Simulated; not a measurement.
# ZrAu4: a trial structure relaxed, part 2 of 2

Where does ZrAu4 go from the start given, structure listed in a database for this formula (Pnma, No. 62)?

DFT PBE, scalar-relativistic, plane waves, PAW. Earlier steps stand in the parts before.

### 3 The relaxation

input.yaml

```yaml
crystal:
  lattice:
    - [5.07944016, 0.0, 0.0]
    - [0.0, 4.93081182, 0.0]
    - [0.0, 0.0, 14.45290451]
  atoms:
    - { symbol: Zr, position: [0.15528054, 0.25, 0.59810112] }
    - { symbol: Zr, position: [0.84471946, 0.75, 0.40189888] }
    - { symbol: Zr, position: [0.65528054, 0.25, 0.90189888] }
    - { symbol: Zr, position: [0.34471946, 0.75, 0.09810112] }
    - { symbol: Au, position: [0.34503937, 0.75, 0.29850288] }
    - { symbol: Au, position: [0.65496063, 0.25, 0.70149712] }
    - { symbol: Au, position: [0.84503937, 0.75, 0.20149712] }
    - { symbol: Au, position: [0.15496063, 0.25, 0.79850288] }
    - { symbol: Au, position: [0.33876016, 0.75, 0.89918144] }
    - { symbol: Au, position: [0.66123984, 0.25, 0.10081856] }
    - { symbol: Au, position: [0.83876016, 0.75, 0.60081856] }
    - { symbol: Au, position: [0.16123984, 0.25, 0.39918144] }
    - { symbol: Au, position: [0.32103477, 0.75, 0.69616917] }
    - { symbol: Au, position: [0.67896523, 0.25, 0.30383083] }
    - { symbol: Au, position: [0.82103477, 0.75, 0.80383083] }
    - { symbol: Au, position: [0.17896523, 0.25, 0.19616917] }
    - { symbol: Au, position: [0.16042957, 0.25, 0.999746] }
    - { symbol: Au, position: [0.83957043, 0.75, 0.000254] }
    - { symbol: Au, position: [0.66042957, 0.25, 0.500254] }
    - { symbol: Au, position: [0.33957043, 0.75, 0.499746] }
basis:
  ecutwfc: 420
kpoints:
  mp_grid: { grid: [8, 8, 4] }
hamiltonian:
  xc: pbe
scf:
  occupations: { method: gaussian, width: 0.1 }
output:
  forces: true
  stress: true
  eigenvalues: true
relax:
  adjacent_minimum: "off"
  f_tol: 0.01
  max_steps: 80
  cell: { stress_tol: 0.05 }
```

On the command line:

```console
$ dft run input.yaml --threads 4 --pin off --max-ram 10240MiB --backend cpu --events-out ev --progress --plain --runs-dir out
```

Output:

```text
Warning: RAYON_NUM_THREADS=4 ignored (pool sized by the plan → 4); use --threads N
Engine: dft, x86_64-unknown-linux-gnu
Pseudopotentials: kind: paw
Pseudopotential: Zr, paw, valence charge 12, recommended cutoff 420 eV (normal), Zr.paw
Pseudopotential: Au, paw, valence charge 19, recommended cutoff 420 eV (normal), Au.paw
Functional definition: PBE
  parameter kappa = 0.804
  parameter beta = 0.06672455060314922
  exchange = pbe_x(kappa = kappa, mu = beta*pi^2/3)
  correlation = pbe_c(beta = beta)
Crystal: 20 atoms, lattice volume = 361.984 Å³
Basis set: ecut = 420 eV, 7097 PW (Γ), exchange–correlation on 72×72×200 points (8 copies of the dense FFT grid, shifted against one another)
Bands: 212, of which v1, the nominal top of the filled ones, is band 176 counted from 1 (175 counted from 0)
Symmetry: 8 space group operations
Space group: Pnma (ITA 62), of the structure as read, at distance tolerance 7.1e-5 Å
k-points: 75 of 256
Non-local potential: Zr, projectors of the file, l = 0: 3, l = 1: 2, l = 2: 2, l = 3: 2
Non-local potential: Au, projectors of the file, l = 0: 3, l = 1: 2, l = 2: 2, l = 3: 1
PAW form: soft (Blöchl's): semilocal exchange-correlation on the pseudo side does not see the compensation charge
PAW one-centre angular grid: Zr, 590 points (default); XC on 64 Gauss nodes
PAW one-centre angular grid: Au, 590 points (default); XC on 64 Gauss nodes
Initial density: superposition of atomic densities (neutral atoms: chi_scale 0, normalization atom), corrected by the library's trained network
Initial wavefunctions: pseudopotential atomic-orbital guess
Functional: x = pbe(κ = 0.804, μ = 0.2195149727645171), c = pbe(β = 0.06672455060314922)
SCF iter   1: F=—  HF=-227133.449209 eV  |F-HF|=—  |Δ(HF+E_count)|=         —  Δρ=4.29e-3  dr2=9.93e-2  ethr=1.77e-3  ⟨swp⟩=4.9  Hψ=46927  notcnv=0  defer=543
preconditioner: auto → Kerker (q_TF=auto, 2.716 Å⁻¹)  [metal: Δε(μ)=0.006 eV  Ē_g=10.560 eV  σ=0.100 eV  W_gap=0.03  n_scr=112 (ndim 8)  ℏωp=28.7 eV  f_vac=0.000  D(μ)=8.11/eV (n_scr^D=56)]
SCF iter   2: F=—  HF=-227133.451293 eV  |F-HF|=—  |Δ(HF+E_count)|=   2.08e-3  Δρ=2.31e-3  dr2=2.86e-2  ethr=2.82e-5  ⟨swp⟩=2.6  Hψ=24824  notcnv=0  defer=703
SCF iter   3: F=—  HF=-227133.449426 eV  |F-HF|=—  |Δ(HF+E_count)|=   1.87e-3  Δρ=5.66e-4  dr2=4.06e-3  ethr=8.12e-6  ⟨swp⟩=2.0  Hψ=20932  notcnv=0  defer=703
SCF iter   4: F=—  HF=-227133.448981 eV  |F-HF|=—  |Δ(HF+E_count)|=   4.44e-4  Δρ=1.88e-4  dr2=5.71e-4  ethr=1.15e-6  ⟨swp⟩=2.0  Hψ=19396  notcnv=0  defer=703
SCF iter   5: F=—  HF=-227133.448887 eV  |F-HF|=—  |Δ(HF+E_count)|=   9.41e-5  Δρ=6.28e-5  dr2=4.17e-5  ethr=1.62e-7  ⟨swp⟩=2.1  Hψ=20858  notcnv=0  defer=703
SCF iter   6: F=—  HF=-227133.448593 eV  |F-HF|=—  |Δ(HF+E_count)|=   2.94e-4  Δρ=2.08e-5  dr2=2.68e-6  ethr=1.18e-8  ⟨swp⟩=2.0  Hψ=20817  notcnv=0  defer=703
SCF iter   7: F=—  HF=-227133.448593 eV  |F-HF|=—  |Δ(HF+E_count)|=   2.55e-7  Δρ=7.81e-6  dr2=2.61e-7  ethr=7.61e-10  ⟨swp⟩=2.0  Hψ=24906  notcnv=0  defer=703
SCF iter   8: F=-227133.448593 eV  HF=-227133.448593 eV  |F-HF|=5.88e-9  |Δ(HF+E_count)|=   2.81e-8  Δρ=1.97e-6  dr2=1.81e-8  ethr=2.84e-11  ⟨swp⟩=8.5  Hψ=60255  notcnv=0
SCF 1 converged in 8 iterations: F = -227133.448593 eV  dr2 = 1.81e-8
relax step   1: F+E_penalty+E_count = -227133.44859314 eV  Δ(F+E_penalty+E_count) = +0.000e0 eV  max|allowed force component| = 8.525e-2 eV/Å  Δτ_max = 0.0000 Å  P = +2.878 GPa  Ω = 361.984 Å³  (8 SCF iters, dr2 threshold 1.00e-7 eV, accepted)
[... 15 lines left out ...]
relax step   2: F+E_penalty+E_count = -227133.05665015 eV  Δ(F+E_penalty+E_count) = +3.919e-1 eV  max|allowed force component| = 1.243e-1 eV/Å  Δτ_max = 0.0144 Å  P = -6.693 GPa  Ω = 388.812 Å³  energy of the carried Pulay correction = -8.653e-3 eV  (8 SCF iters, dr2 threshold 2.00e-6 eV, rejected (line search))
[... 16 lines left out ...]
relax step   3: F+E_penalty+E_count = -227133.50842743 eV  Δ(F+E_penalty+E_count) = -5.983e-2 eV  max|allowed force component| = 1.408e-2 eV/Å  Δτ_max = 0.0088 Å  P = -0.347 GPa  Ω = 369.636 Å³  energy of the carried Pulay correction = -2.532e-3 eV  (11 SCF iters, accepted)
[... 11 lines left out ...]
relax step   4: F+E_penalty+E_count = -227133.50999008 eV  Δ(F+E_penalty+E_count) = -1.563e-3 eV  max|allowed force component| = 5.749e-3 eV/Å  Δτ_max = 0.0056 Å  P = +0.004 GPa  Ω = 368.689 Å³  energy of the carried Pulay correction = -2.222e-3 eV  (6 SCF iters, dr2 threshold 3.86e-7 eV, accepted)
[... 10 lines left out ...]
relax step   5: F+E_penalty+E_count = -227133.51217146 eV  Δ(F+E_penalty+E_count) = -2.181e-3 eV  max|allowed force component| = 5.695e-3 eV/Å  Δτ_max = 0.0000 Å  P = +0.001 GPa  Ω = 368.689 Å³  stress off target by 2.67e-2 GPa  SCF on the basis re-selected at this cell (its energy is not comparable with the rows above)  (6 SCF iters)
basis re-selected at this cell: Δ(F+E_penalty+E_count) = -2.181e-3 eV, ΔP = -0.003 GPa vs the last step (what re-selecting the basis moved, of the pressure what is left beyond the Pulay correction that the steps carried, after the strain that the cell walked since its last selection, with what the two solves' SCF thresholds leave and, on support functions, any second-order correction that the steps lacked; it is no measure of the basis error at this ecutwfc). This SCF's stress stands 2.67e-2 GPa from its target on what of the cell is left free (relax.cell.stress_tol is 5.00e-2 GPa) and its largest allowed force component is 5.69e-3 eV/Å (relax.f_tol is 1.00e-2 eV/Å): within both
SCF converged after 6 iterations
Free energy (F): -227133.512171 eV
Harris-Foulkes:  -227133.512171 eV  (|F-HF|=2.91e-11)
Internal energy: -227133.470597 eV  (E = F + TS)
E sigma→0 (E₀):  -227133.491384 eV
Entropy (-TS):   -0.041574 eV (-2.079 meV/atom)
Fermi energy:    19.060445 eV
--- Per-component energies (eV) ---
  E_band       = -4097.082054
  E_kinetic    = 10994.303191
  E_local      = -32383.792400  (includes V_loc(G=0)·N_el)
  E_nonlocal   = 1476.729373
  E_hartree    = 13540.389900
  E_xc         = -4302.274390
  E_vxc        = -5177.461290  (∫ρ·V_xc dr)
  E_paw        = -167108.386307  (= ΣΔE_a)
  E_vpaw       = -6087.662565  (= ΣTr[D̂ρ^β])
  E_aug_tail   = 0.022370  (compensation charges beyond the density's cutoff)
  E_ewald      = -49350.462334
  E_smearing   = -0.041574  (= −TS)
  E_closure    = 0.000000  (closes the sum)
  Σ components = -227133.512171   (vs F -227133.512171, Δ=0.00e0)
--- Forces (eV/Å), atoms counted from 1 ---
  atom   1  Zr    -0.00234398    -0.00000000     0.00136333
  atom   2  Zr     0.00234398     0.00000000    -0.00136333
  atom   3  Zr    -0.00234398    -0.00000000    -0.00136333
  atom   4  Zr     0.00234398     0.00000000     0.00136333
  atom   5  Au     0.00087328     0.00000000    -0.00072459
  atom   6  Au    -0.00087328    -0.00000000     0.00072459
  atom   7  Au     0.00087328     0.00000000     0.00072459
  atom   8  Au    -0.00087328    -0.00000000    -0.00072459
  atom   9  Au     0.00393815     0.00000000    -0.00569465
  atom  10  Au    -0.00393815     0.00000000     0.00569465
  atom  11  Au     0.00393815     0.00000000     0.00569465
  atom  12  Au    -0.00393815    -0.00000000    -0.00569465
  atom  13  Au    -0.00213850    -0.00000000    -0.00502396
  atom  14  Au     0.00213850     0.00000000     0.00502396
  atom  15  Au    -0.00213850     0.00000000     0.00502396
  atom  16  Au     0.00213850    -0.00000000    -0.00502396
  atom  17  Au    -0.00121077     0.00000000     0.00290995
  atom  18  Au     0.00121077    -0.00000000    -0.00290995
  atom  19  Au    -0.00121077     0.00000000    -0.00290995
  atom  20  Au     0.00121077    -0.00000000     0.00290995
  max |Σ_I F_I| component: 6.94e-18 eV/Å
--- Stress (GPa, compression-positive) ---
       -0.013251       0.000000      -0.000000
        0.000000       0.026720      -0.000000
       -0.000000      -0.000000      -0.011704
  P = ⅓ Tr σ = 0.0006 GPa (0.006 kbar)
--- Band table (eV; the first three rows and the last of 75) ---
  k-point 0: bands = ["-87.0777", "-87.0777", "-87.0753", "-87.0753", "-86.8964", "-86.8964", "-86.8964", "-86.8964", "-86.7944", "-86.7944", "-86.7911", "-86.7911", "-86.5700", "-86.5700", "-86.5678", "-86.5678", "-38.5446", "-38.5446", "-38.5295", "-38.5294", "-38.5050", "-38.5050", "-38.4881", "-38.4875", "-38.4833", "-38.4832", "-38.4519", "-38.4519", "-38.3378", "-38.3350", "-38.3336", "-38.3304", "-38.3301", "-38.3298", "-38.3294", "-38.3289", "-38.3123", "-38.3121", "-38.3114", "-38.3112", "-38.2886", "-38.2885", "-38.2684", "-38.2675", "-38.2519", "-38.2518", "-38.2159", "-38.2159", "-38.1532", "-38.1531", "-38.1272", "-38.1272", "-38.0399", "-38.0399", "-38.0363", "-38.0361", "-38.0326", "-38.0324", "-38.0277", "-38.0277", "-37.9639", "-37.9638", "-37.9267", "-37.9266", "-30.6961", "-30.6955", "-30.6940", "-30.6935", "-8.7347", "-8.7345", "-8.7228", "-8.7226", "-8.7109", "-8.7087", "-8.7079", "-8.7071", "-8.7070", "-8.7052", "-8.6850", "-8.6816", "9.8234", "10.6791", "10.7275", "11.9971", "12.3854", "12.4387", "12.4659", "12.4765", "12.6855", "12.9147", "12.9473", "12.9513", "12.9609", "12.9959", "13.0218", "13.0282", "13.1566", "13.1756", "13.2428", "13.2648", "13.2883", "13.3790", "13.4282", "13.4427", "13.4534", "13.4937", "13.5284", "13.5628", "13.6007", "13.8914", "13.9152", "14.0007", "14.0254", "14.1067", "14.1083", "14.1562", "14.1592", "14.1855", "14.1997", "14.2813", "14.2821", "14.3249", "14.3382", "14.3567", "14.3600", "14.3615", "14.3763", "14.4331", "14.5086", "14.5233", "14.5280", "14.5536", "14.6476", "14.7281", "14.7506", "14.7549", "14.7815", "14.8088", "14.8345", "14.8540", "14.9092", "15.0112", "15.1362", "15.1771", "15.3015", "15.3192", "15.3325", "15.3858", "15.3961", "15.3967", "15.4872", "15.5255", "15.5876", "15.6094", "15.7561", "15.7587", "15.8474", "15.8767", "15.9024", "16.1000", "16.3108", "16.3540", "16.3957", "16.4418", "16.8511", "16.9042", "17.0287", "17.2840", "17.8238", "17.9612", "18.0685", "18.5901", "18.8489", "18.9151", "18.9487", "19.4348", "19.5229", "19.8021", "20.0314", "20.1269", "20.2233", "20.2390", "20.2783", "20.3320", "20.4513", "20.4629", "20.5840", "20.6125", "21.0386", "21.1753", "21.6770", "21.6943", "21.7510", "21.8163", "21.8992", "22.4244", "22.4772", "22.8512", "23.3733", "23.6650", "23.7226", "23.8037", "24.0056", "24.5127", "24.6415", "24.6741", "24.8812", "25.2488", "25.4899", "25.6403", "25.8875", "26.6527"]
[... 3 lines left out ...]
--- Relaxed structure (4 steps of the walk, 3 accepted, 1 SCFs on fresh bases) ---
  F+E_penalty+E_count = -227133.51217146 eV   max|allowed force component| = 5.695e-3 eV/Å   (the final SCF, on the basis selected at the relaxed cell)
  cell:  # Å, volume = 368.6893 Å³
    - [5.105881641279103, 0.0, 0.0]
    - [0.0, 4.953135208399009, 0.0]
    - [0.0, 0.0, 14.578390354360543]
  atoms:
    - { symbol: Zr, position: [0.15706136455314987, 0.25000000000000006, 0.5981916580745585] }
    - { symbol: Zr, position: [0.8429386354468504, 0.7500000000000002, 0.4018083419254417] }
    - { symbol: Zr, position: [0.6570613645531499, 0.25000000000000006, 0.9018083419254416] }
    - { symbol: Zr, position: [0.3429386354468501, 0.7500000000000002, 0.0981916580745584] }
    - { symbol: Au, position: [0.3428291130636727, 0.7500000000000002, 0.298699330755486] }
    - { symbol: Au, position: [0.6571708869363274, 0.25000000000000006, 0.7013006692445142] }
    - { symbol: Au, position: [0.8428291130636725, 0.7500000000000002, 0.20130066924451412] }
    - { symbol: Au, position: [0.15717088693632733, 0.25000000000000006, 0.7986993307554859] }
    - { symbol: Au, position: [0.33957340745106024, 0.7500000000000002, 0.8993646283645353] }
    - { symbol: Au, position: [0.6604265925489397, 0.25000000000000006, 0.1006353716354647] }
    - { symbol: Au, position: [0.8395734074510602, 0.7500000000000002, 0.6006353716354648] }
    - { symbol: Au, position: [0.16042659254893973, 0.25000000000000006, 0.3993646283645354] }
    - { symbol: Au, position: [0.3234779707990955, 0.7500000000000002, 0.6966676129247102] }
    - { symbol: Au, position: [0.6765220292009045, 0.25000000000000006, 0.3033323870752899] }
    - { symbol: Au, position: [0.8234779707990957, 0.7500000000000002, 0.80333238707529] }
    - { symbol: Au, position: [0.17652202920090457, 0.25000000000000006, 0.19666761292471008] }
    - { symbol: Au, position: [0.1620588696539244, 0.25000000000000006, 0.9997377428775883] }
    - { symbol: Au, position: [0.8379411303460756, 0.7500000000000002, 0.00026225712241182477] }
    - { symbol: Au, position: [0.6620588696539245, 0.25000000000000006, 0.5002622571224118] }
    - { symbol: Au, position: [0.3379411303460756, 0.7500000000000002, 0.4997377428775882] }
```

Run time: 4.5 min. Hardware: 4 threads of Intel Xeon 6975P-C (Granite Rapids), shared host; peak memory 4.3 GiB.

Relaxation path:

```
step  energy from step 1 (eV/cell)  largest force component (eV/Å)  pressure (GPa)  volume (Å³)
   1                        0.0000                          0.0853            2.88       361.98
   2                        0.3919                          0.1243           -6.69       388.81
   3                       -0.0598                          0.0141           -0.35       369.64
   4                       -0.0614                          0.0057            0.00       368.69
   5                       -0.0636                          0.0057            0.00       368.69
```

Step 1 is the start. Step 5 repeats the geometry before it on a plane-wave basis chosen anew for that cell, so its energy need not be comparable with the rows above. Step 2 was tried and not accepted.

|  | before | after | change |
| --- | --- | --- | --- |
| a (Å) | 5.079 | 5.106 | +0.5 % |
| b (Å) | 4.931 | 4.953 | +0.5 % |
| c (Å) | 14.453 | 14.578 | +0.9 % |
| volume (Å³/atom) | 18.10 | 18.43 | +1.9 % |
| shortest distance (Å) | 2.811 | 2.840 | +1.0 % |
| space group (0.01 Å) | Pnma | Pnma | same |

The run keeps the 8 symmetry operations of the start, so it could not have lowered the symmetry.

### 4 Results

The summary covers parts 1 to 2. Changes of volume or cell count from the first structure of part 1.

Formation energies count from the elements, computed with the same settings in runs not shown here.

| quantity | value |
| --- | --- |
| cell | a = 5.106 Å, b = 4.953 Å, c = 14.578 Å, α = 90.00°, β = 90.00°, γ = 90.00° |
| space group | Pnma (No. 62) |
| volume | 18.43 Å³/atom |
| gap on the mesh | none (metal) |
| formation energy from the elements | -0.447 eV/atom |

What this shows: The space group stayed Pnma, and from the first guess the volume went from 18.10 to 18.43 Å³/atom. With -0.45 eV/atom it lies under the elements, which doesn't yet make it stable against other compounds of them. Spin-orbit coupling is left out for Au.
